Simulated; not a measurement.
# HW2Br: from a guess to a relaxed structure, part 4 of 4

Where does this trial cell of HW2Br go when cell and atoms are let free, and does the end survive a random kick?

DFT PBE, scalar-relativistic, plane waves, PAW. The steps go on from the part before.

## 9. Full relaxation (after the kick)

File input.yaml:

```yaml
crystal:
  lattice:
    - [4.7180911965, 0.0, 0.0]
    - [0.0, 3.1381123197, 0.0]
    - [-1.3165266775, 0.0, 9.6066293351]
  atoms:
    - { symbol: H, position: [0.6211220202, 0.5, 0.9952908647] }
    - { symbol: H, position: [0.1409822832, 0.0, 0.0113115953] }
    - { symbol: W, position: [0.7216774206, 0.0, 0.8810747665] }
    - { symbol: W, position: [0.2362229294, 0.5, 0.8752599464] }
    - { symbol: W, position: [0.5432781249, 0.0, 0.1258444645] }
    - { symbol: W, position: [0.0086075469, 0.5, 0.1154705394] }
    - { symbol: Br, position: [0.3957583272, 0.5, 0.3335743663] }
    - { symbol: Br, position: [0.9990180143, 0.0, 0.6621734568] }
basis:
  ecutwfc: 420
kpoints:
  mp_grid: { grid: [8, 12, 4] }
hamiltonian:
  xc: pbe
scf:
  occupations: { method: gaussian, width: 0.1 }
output:
  forces: true
  stress: true
  eigenvalues: true
relax:
  adjacent_minimum: "off"
  f_tol: 0.01
  max_steps: 80
  cell: { stress_tol: 0.05 }
```

Launch:

```console
dft run input.yaml --threads 1 --pin off --max-ram 2560MiB --backend cpu --events-out ev --progress --plain --runs-dir out
```

Standard output:

```text
Warning: RAYON_NUM_THREADS=1 ignored (pool sized by the plan → 1); use --threads N
Engine: dft, x86_64-unknown-linux-gnu
Pseudopotentials: kind: paw
Pseudopotential: H, paw, valence charge 1, recommended cutoff 420 eV (normal), H.paw
Pseudopotential: W, paw, valence charge 14, recommended cutoff 420 eV (normal), W.paw
Pseudopotential: Br, paw, valence charge 7, recommended cutoff 420 eV (normal), Br.paw
Functional definition: PBE
  parameter kappa = 0.804
  parameter beta = 0.06672455060314922
  exchange = pbe_x(kappa = kappa, mu = beta*pi^2/3)
  correlation = pbe_c(beta = beta)
Crystal: 8 atoms, lattice volume = 142.235 Å³
Basis set: ecut = 420 eV, 2789 PW (Γ), exchange–correlation on 64×48×144 points (8 copies of the dense FFT grid, shifted against one another)
Bands: 44, of which v1, the nominal top of the filled ones, is band 36 counted from 1 (35 counted from 0)
Symmetry: 2 space group operations
Space group: Pm (ITA 6), of the structure as read, at distance tolerance 5.2e-5 Å
k-points: 126 of 384 (time reversal used)
Non-local potential: H, projectors of the file, l = 0: 2, l = 1: 1
Non-local potential: W, projectors of the file, l = 0: 3, l = 1: 2, l = 2: 2, l = 3: 1
Non-local potential: Br, projectors of the file, l = 0: 2, l = 1: 2, l = 2: 2
PAW form: soft (Blöchl's): semilocal exchange-correlation on the pseudo side does not see the compensation charge
PAW one-centre angular grid: H, 110 points (default); XC on 64 Gauss nodes
PAW one-centre angular grid: W, 590 points (default); XC on 64 Gauss nodes
PAW one-centre angular grid: Br, 110 points (default); XC on 64 Gauss nodes
Initial density: superposition of atomic densities (neutral atoms: chi_scale 0, normalization atom), corrected by the library's trained network
Initial wavefunctions: pseudopotential atomic-orbital guess
Functional: x = pbe(κ = 0.804, μ = 0.2195149727645171), c = pbe(β = 0.06672455060314922)
SCF iter   1: F=—  HF=-47134.440270 eV  |F-HF|=—  |Δ(HF+E_count)|=         —  Δρ=9.47e-3  dr2=1.52e-1  ethr=1.77e-3  ⟨swp⟩=7.5  Hψ=26057  notcnv=0
preconditioner: auto → LDOS  [metal: Δε(μ)=0.080 eV  Ē_g=6.960 eV  σ=0.100 eV  W_gap=0.40  n_scr=32 (ndim 8)  ℏωp=19.7 eV  f_vac=0.139  D(μ)=1.68/eV (n_scr^D=8)  β→1.0]
SCF iter   2: F=—  HF=-47134.441471 eV  |F-HF|=—  |Δ(HF+E_count)|=   1.20e-3  Δρ=6.28e-3  dr2=1.72e-1  ethr=2.11e-4  ⟨swp⟩=3.3  Hψ=14358  notcnv=0  defer=296
SCF iter   3: F=—  HF=-47134.411522 eV  |F-HF|=—  |Δ(HF+E_count)|=   2.99e-2  Δρ=1.64e-3  dr2=1.14e-2  ethr=2.11e-4  ⟨swp⟩=2.0  Hψ=8358  notcnv=0  defer=296
SCF iter   4: F=—  HF=-47134.410374 eV  |F-HF|=—  |Δ(HF+E_count)|=   1.15e-3  Δρ=3.83e-4  dr2=2.86e-4  ethr=1.59e-5  ⟨swp⟩=2.2  Hψ=7659  notcnv=0  defer=296
SCF iter   5: F=—  HF=-47134.410311 eV  |F-HF|=—  |Δ(HF+E_count)|=   6.31e-5  Δρ=1.59e-4  dr2=9.06e-5  ethr=3.97e-7  ⟨swp⟩=3.0  Hψ=10347  notcnv=0  defer=296
SCF iter   6: F=—  HF=-47134.410302 eV  |F-HF|=—  |Δ(HF+E_count)|=   8.72e-6  Δρ=4.30e-5  dr2=4.64e-6  ethr=1.26e-7  ⟨swp⟩=2.0  Hψ=6855  notcnv=0  defer=278
SCF iter   7: F=—  HF=-47134.410303 eV  |F-HF|=—  |Δ(HF+E_count)|=   7.63e-7  Δρ=1.32e-5  dr2=3.16e-7  ethr=6.44e-9  ⟨swp⟩=2.4  Hψ=8282  notcnv=0  defer=278
SCF iter   8: F=-47134.410303 eV  HF=-47134.410303 eV  |F-HF|=1.25e-8  |Δ(HF+E_count)|=   7.77e-8  Δρ=4.35e-6  dr2=3.54e-8  ethr=1.39e-10  ⟨swp⟩=12.5  Hψ=27818  notcnv=0
SCF 1 converged in 8 iterations: F = -47134.410303 eV  dr2 = 3.54e-8
relax step   1: F+E_penalty+E_count = -47134.41030305 eV  Δ(F+E_penalty+E_count) = +0.000e0 eV  max|allowed force component| = 1.193e-1 eV/Å  Δτ_max = 0.0000 Å  P = -0.061 GPa  Ω = 142.235 Å³  (8 SCF iters, dr2 threshold 1.00e-7 eV, accepted)
Crystal: 8 atoms, lattice volume = 142.557 Å³
Basis set: ecut = 420 eV, 2799 PW (Γ), exchange–correlation on 64×48×144 points (8 copies of the dense FFT grid, shifted against one another)
Initial density: handed on by an earlier stage of this run
Initial wavefunctions: those handed on with the density
iter 1 solved again at ethr=1.60e-5 eV; its pass at ethr=3.10e-3 eV (dr2=1.15e-2 eV) is discarded
SCF iter   1: F=—  HF=-47134.412602 eV  |F-HF|=—  |Δ(HF+E_count)|=         —  Δρ=1.93e-3  dr2=1.10e-2  ethr=1.60e-5  ⟨swp⟩=2.0  Hψ=27966  notcnv=0
preconditioner: auto → LDOS  [metal: Δε(μ)=0.011 eV  Ē_g=6.986 eV  σ=0.100 eV  W_gap=0.06  n_scr=32 (ndim 8)  ℏωp=19.7 eV  f_vac=0.142  D(μ)=1.66/eV (n_scr^D=8)  β→1.0]
SCF iter   2: F=—  HF=-47134.414174 eV  |F-HF|=—  |Δ(HF+E_count)|=   1.57e-3  Δρ=1.73e-3  dr2=2.07e-2  ethr=1.53e-5  ⟨swp⟩=3.0  Hψ=11699  notcnv=0
SCF iter   3: F=—  HF=-47134.410673 eV  |F-HF|=—  |Δ(HF+E_count)|=   3.50e-3  Δρ=2.51e-4  dr2=6.30e-5  ethr=1.53e-5  ⟨swp⟩=2.0  Hψ=7857  notcnv=0
SCF iter   4: F=—  HF=-47134.410682 eV  |F-HF|=—  |Δ(HF+E_count)|=   8.45e-6  Δρ=1.12e-4  dr2=3.67e-5  ethr=8.75e-8  ⟨swp⟩=3.0  Hψ=11530  notcnv=0
SCF iter   5: F=—  HF=-47134.410677 eV  |F-HF|=—  |Δ(HF+E_count)|=   4.59e-6  Δρ=3.34e-5  dr2=2.53e-6  ethr=5.09e-8  ⟨swp⟩=2.0  Hψ=7633  notcnv=0
SCF iter   6: F=-47134.410677 eV  HF=-47134.410677 eV  |F-HF|=7.86e-8  |Δ(HF+E_count)|=   2.20e-9  Δρ=9.56e-6  dr2=1.82e-7  ethr=1.11e-9  ⟨swp⟩=8.8  Hψ=27607  notcnv=0
SCF 2 converged in 6 iterations: F = -47134.410677 eV  dr2 = 1.82e-7
relax step   2: F+E_penalty+E_count = -47134.41067724 eV  Δ(F+E_penalty+E_count) = -3.742e-4 eV  max|allowed force component| = 1.069e-1 eV/Å  Δτ_max = 0.0201 Å  P = +0.163 GPa  Ω = 142.557 Å³  energy of the carried Pulay correction = -1.401e-4 eV  (6 SCF iters, dr2 threshold 8.00e-7 eV, accepted)
Crystal: 8 atoms, lattice volume = 143.067 Å³
Basis set: ecut = 420 eV, 2809 PW (Γ), exchange–correlation on 64×48×144 points (8 copies of the dense FFT grid, shifted against one another)
iter 1 solved again at ethr=3.78e-6 eV; its pass at ethr=3.10e-3 eV (dr2=2.72e-3 eV) is discarded
SCF iter   1: F=—  HF=-47134.412827 eV  |F-HF|=—  |Δ(HF+E_count)|=         —  Δρ=9.75e-4  dr2=2.67e-3  ethr=3.78e-6  ⟨swp⟩=2.9  Hψ=26169  notcnv=0
preconditioner: auto → LDOS  [metal: Δε(μ)=0.065 eV  Ē_g=6.981 eV  σ=0.100 eV  W_gap=0.33  n_scr=32 (ndim 8)  ℏωp=19.6 eV  f_vac=0.144  D(μ)=1.83/eV (n_scr^D=8)  β→1.0]
SCF iter   2: F=—  HF=-47134.413089 eV  |F-HF|=—  |Δ(HF+E_count)|=   2.61e-4  Δρ=8.32e-4  dr2=3.74e-3  ethr=3.71e-6  ⟨swp⟩=3.5  Hψ=12471  notcnv=0
SCF iter   3: F=—  HF=-47134.412267 eV  |F-HF|=—  |Δ(HF+E_count)|=   8.22e-4  Δρ=1.28e-4  dr2=1.98e-5  ethr=3.71e-6  ⟨swp⟩=2.0  Hψ=7816  notcnv=0
SCF iter   4: F=—  HF=-47134.412268 eV  |F-HF|=—  |Δ(HF+E_count)|=   5.99e-7  Δρ=5.82e-5  dr2=1.06e-5  ethr=2.75e-8  ⟨swp⟩=3.2  Hψ=11718  notcnv=0
SCF iter   5: F=-47134.412266 eV  HF=-47134.412266 eV  |F-HF|=1.90e-7  |Δ(HF+E_count)|=   1.31e-6  Δρ=1.56e-5  dr2=3.90e-7  ethr=9.93e-10  ⟨swp⟩=7.3  Hψ=28825  notcnv=0
SCF 3 converged in 5 iterations: F = -47134.412266 eV  dr2 = 3.90e-7
relax step   3: F+E_penalty+E_count = -47134.41226603 eV  Δ(F+E_penalty+E_count) = -1.589e-3 eV  max|allowed force component| = 3.045e-2 eV/Å  Δτ_max = 0.0100 Å  P = +0.061 GPa  Ω = 143.067 Å³  energy of the carried Pulay correction = -3.617e-4 eV  (5 SCF iters, dr2 threshold 7.15e-7 eV, accepted)
Crystal: 8 atoms, lattice volume = 143.667 Å³
Basis set: ecut = 420 eV, 2821 PW (Γ), exchange–correlation on 64×48×144 points (8 copies of the dense FFT grid, shifted against one another)
iter 1 solved again at ethr=5.77e-6 eV; its pass at ethr=3.10e-3 eV (dr2=4.15e-3 eV) is discarded
SCF iter   1: F=—  HF=-47134.413157 eV  |F-HF|=—  |Δ(HF+E_count)|=         —  Δρ=7.83e-4  dr2=4.53e-3  ethr=5.77e-6  ⟨swp⟩=3.1  Hψ=26660  notcnv=0
preconditioner: auto → LDOS  [metal: Δε(μ)=0.068 eV  Ē_g=6.982 eV  σ=0.100 eV  W_gap=0.34  n_scr=32 (ndim 8)  ℏωp=19.6 eV  f_vac=0.148  D(μ)=1.81/eV (n_scr^D=8)  β→1.0]
SCF iter   2: F=—  HF=-47134.413710 eV  |F-HF|=—  |Δ(HF+E_count)|=   5.52e-4  Δρ=9.14e-4  dr2=8.03e-3  ethr=5.77e-6  ⟨swp⟩=3.2  Hψ=9117  notcnv=0
SCF iter   3: F=—  HF=-47134.412532 eV  |F-HF|=—  |Δ(HF+E_count)|=   1.18e-3  Δρ=2.03e-4  dr2=2.48e-4  ethr=5.77e-6  ⟨swp⟩=2.0  Hψ=7565  notcnv=0
SCF iter   4: F=—  HF=-47134.412489 eV  |F-HF|=—  |Δ(HF+E_count)|=   4.31e-5  Δρ=4.71e-5  dr2=9.98e-6  ethr=3.45e-7  ⟨swp⟩=2.0  Hψ=7723  notcnv=0
SCF iter   5: F=—  HF=-47134.412486 eV  |F-HF|=—  |Δ(HF+E_count)|=   2.43e-6  Δρ=1.64e-5  dr2=1.05e-6  ethr=1.39e-8  ⟨swp⟩=2.9  Hψ=9852  notcnv=0
SCF iter   6: F=-47134.412486 eV  HF=-47134.412486 eV  |F-HF|=3.21e-8  |Δ(HF+E_count)|=   9.23e-8  Δρ=5.31e-6  dr2=5.37e-8  ethr=9.57e-11  ⟨swp⟩=6.5  Hψ=29204  notcnv=0
SCF 4 converged in 6 iterations: F = -47134.412486 eV  dr2 = 5.37e-8
relax step   4: F+E_penalty+E_count = -47134.41248634 eV  Δ(F+E_penalty+E_count) = -2.203e-4 eV  max|allowed force component| = 1.267e-2 eV/Å  Δτ_max = 0.0127 Å  P = +0.037 GPa  Ω = 143.667 Å³  energy of the carried Pulay correction = -6.211e-4 eV  (6 SCF iters, dr2 threshold 6.89e-8 eV, accepted)
Crystal: 8 atoms, lattice volume = 145.387 Å³
Basis set: ecut = 420 eV, 2861 PW (Γ), exchange–correlation on 64×48×144 points (8 copies of the dense FFT grid, shifted against one another)
iter 1 solved again at ethr=5.59e-5 eV; its pass at ethr=3.10e-3 eV (dr2=4.03e-2 eV) is discarded
SCF iter   1: F=—  HF=-47134.418114 eV  |F-HF|=—  |Δ(HF+E_count)|=         —  Δρ=2.16e-3  dr2=3.80e-2  ethr=5.59e-5  ⟨swp⟩=2.0  Hψ=28494  notcnv=0
preconditioner: auto → LDOS  [metal: Δε(μ)=0.029 eV  Ē_g=6.994 eV  σ=0.100 eV  W_gap=0.16  n_scr=32 (ndim 8)  ℏωp=19.5 eV  f_vac=0.159  D(μ)=1.79/eV (n_scr^D=8)  β→1.0]
SCF iter   2: F=—  HF=-47134.422606 eV  |F-HF|=—  |Δ(HF+E_count)|=   4.49e-3  Δρ=2.63e-3  dr2=6.83e-2  ethr=5.28e-5  ⟨swp⟩=2.4  Hψ=8473  notcnv=0
Step cancelled. What follows is not a result of the run: it is the report of the last solve that finished, which converged after 6 SCF iterations.
Free energy (F): -47134.412486 eV
Harris-Foulkes:  -47134.412486 eV  (|F-HF|=3.21e-8)
Internal energy: -47134.403394 eV  (E = F + TS)
E sigma→0 (E₀):  -47134.407940 eV
Entropy (-TS):   -0.009092 eV (-1.137 meV/atom)
Fermi energy:    12.004256 eV
--- Per-component energies (eV) ---
  E_band       = -866.613992
  E_kinetic    = 2094.150448
  E_local      = -10349.515372  (includes V_loc(G=0)·N_el)
  E_nonlocal   = 148.485942
  E_hartree    = 4474.304831
  E_xc         = -1612.083419
  E_vxc        = -1182.467222  (∫ρ·V_xc dr)
  E_paw        = -38745.416536  (= ΣΔE_a)
  E_vpaw       = -525.866820  (= ΣTr[D̂ρ^β])
  E_aug_tail   = -0.002433  (compensation charges beyond the density's cutoff)
  E_ewald      = -3144.326855
  E_smearing   = -0.009092  (= −TS)
  E_closure    = 0.000000  (closes the sum)
  Σ components = -47134.412486   (vs F -47134.412486, Δ=0.00e0)
--- Forces (eV/Å), atoms counted from 1 ---
  atom   1  H     -0.00467018     0.00000000     0.00037910
  atom   2  H      0.00382061     0.00000000     0.00039480
  atom   3  W     -0.01265368     0.00000000     0.00582263
  atom   4  W      0.00254943     0.00000000    -0.00929916
  atom   5  W      0.01012769     0.00000000    -0.00674682
  atom   6  W     -0.00110248     0.00000000     0.01007682
  atom   7  Br    -0.00084009     0.00000000     0.00257197
  atom   8  Br     0.00288690     0.00000000    -0.00330927
  max |Σ_I F_I| component: 1.18e-4 eV/Å
--- Stress (GPa, compression-positive) ---
       -0.088792       0.000000       0.005633
        0.000000      -0.067097       0.000000
        0.005633       0.000000       0.059248
  P = ⅓ Tr σ = -0.0322 GPa (-0.322 kbar)
--- Band table (eV; the first three rows and the last of 126) ---
  k-point 0: bands = ["-62.3995", "-62.3711", "-62.1038", "-62.0279", "-27.1494", "-26.9885", "-26.8675", "-26.6650", "-26.6557", "-26.5657", "-26.3216", "-26.2366", "-26.1597", "-26.0375", "-26.0085", "-25.8967", "-5.2100", "-5.0578", "1.4014", "3.5130", "4.9199", "5.8456", "6.2104", "6.7261", "7.5579", "8.1030", "8.4355", "8.5775", "8.9673", "9.4830", "9.7977", "9.8909", "10.2509", "11.1185", "11.3719", "11.8453", "12.2827", "12.6416", "13.4963", "13.5666", "13.7566", "14.3259", "14.3767", "14.6216"]
  k-point 1: bands = ["-62.3995", "-62.3711", "-62.1038", "-62.0279", "-27.1494", "-26.9885", "-26.8675", "-26.6649", "-26.6557", "-26.5657", "-26.3216", "-26.2366", "-26.1596", "-26.0375", "-26.0085", "-25.8967", "-5.2002", "-5.0683", "1.4117", "3.5112", "4.8162", "5.9263", "6.2964", "6.7550", "7.4912", "8.0535", "8.4225", "8.5855", "8.9568", "9.4986", "9.8004", "9.8913", "10.2384", "11.1374", "11.3753", "11.8331", "12.2814", "12.6203", "13.5098", "13.5691", "13.7515", "14.3174", "14.4265", "14.6316"]
  k-point 2: bands = ["-62.3995", "-62.3711", "-62.1038", "-62.0279", "-27.1494", "-26.9885", "-26.8675", "-26.6649", "-26.6557", "-26.5657", "-26.3216", "-26.2366", "-26.1597", "-26.0375", "-26.0085", "-25.8967", "-5.1886", "-5.0808", "1.4221", "3.5093", "4.7315", "5.9553", "6.4481", "6.7674", "7.4073", "8.0034", "8.4116", "8.5940", "8.9459", "9.5140", "9.8031", "9.8916", "10.2263", "11.1560", "11.3781", "11.8200", "12.2791", "12.6048", "13.5215", "13.5718", "13.7461", "14.3090", "14.4526", "14.6605"]
  k-point 125: bands = ["-62.3783", "-62.3603", "-62.1008", "-62.0229", "-27.0821", "-27.0626", "-26.9886", "-26.7968", "-26.7877", "-26.6927", "-26.3461", "-26.2195", "-26.1716", "-26.1147", "-26.0885", "-25.9884", "-4.3537", "-4.2477", "3.1453", "3.6205", "4.8571", "5.1843", "5.8954", "6.2581", "6.7859", "7.0169", "7.7194", "7.8978", "8.0542", "8.4566", "9.8783", "9.9158", "11.1934", "11.7606", "12.3373", "12.3768", "13.4711", "13.5430", "14.0882", "14.4629", "14.7480", "14.8495", "14.9092", "15.1027"]
End of that report.
Error: SIGTERM received: cancelled by the caller after 2 completed SCF iterations
```

Wall time 4.4 min (1 thread of Intel Xeon Platinum 8488C (Sapphire Rapids), shared host).

Time ran out before the run ended; nothing from it is used below.

## 10. Summary of results

The summary covers parts 1 to 4. Changes of volume or cell count from the first structure of part 1.

| quantity | value |
| --- | --- |
| symmetry at the first end (tolerance 0.05 Å) | space group P-6m2 (No. 187) |
| conventional cell | a = 3.058 Å, b = 3.058 Å, c = 7.084 Å, α = 90.00°, β = 90.00°, γ = 120.00° |
| volume | 14.34 Å³/atom |
| energy over the elements (uncorrected; H, N, O, F and Cl as molecules) | +0.91 eV/atom |
| gap on the mesh | none (metal) |

What this shows: The space group P-6m2 (No. 187) is kept, and the volume per atom shrinks by 18.9 % from the first guess. The formation energy is positive, so the separate elements lie lower. The kicked cell fell well below the first end on the coarse mesh, so that end is a saddle point or a shallow minimum. The runs treat W without spin-orbit coupling. Where a structure here is layered, its layers are held mostly by dispersion, which this level lacks, so their spacing and the stiffness across them are unreliable there. Other magnetic orders were not searched.
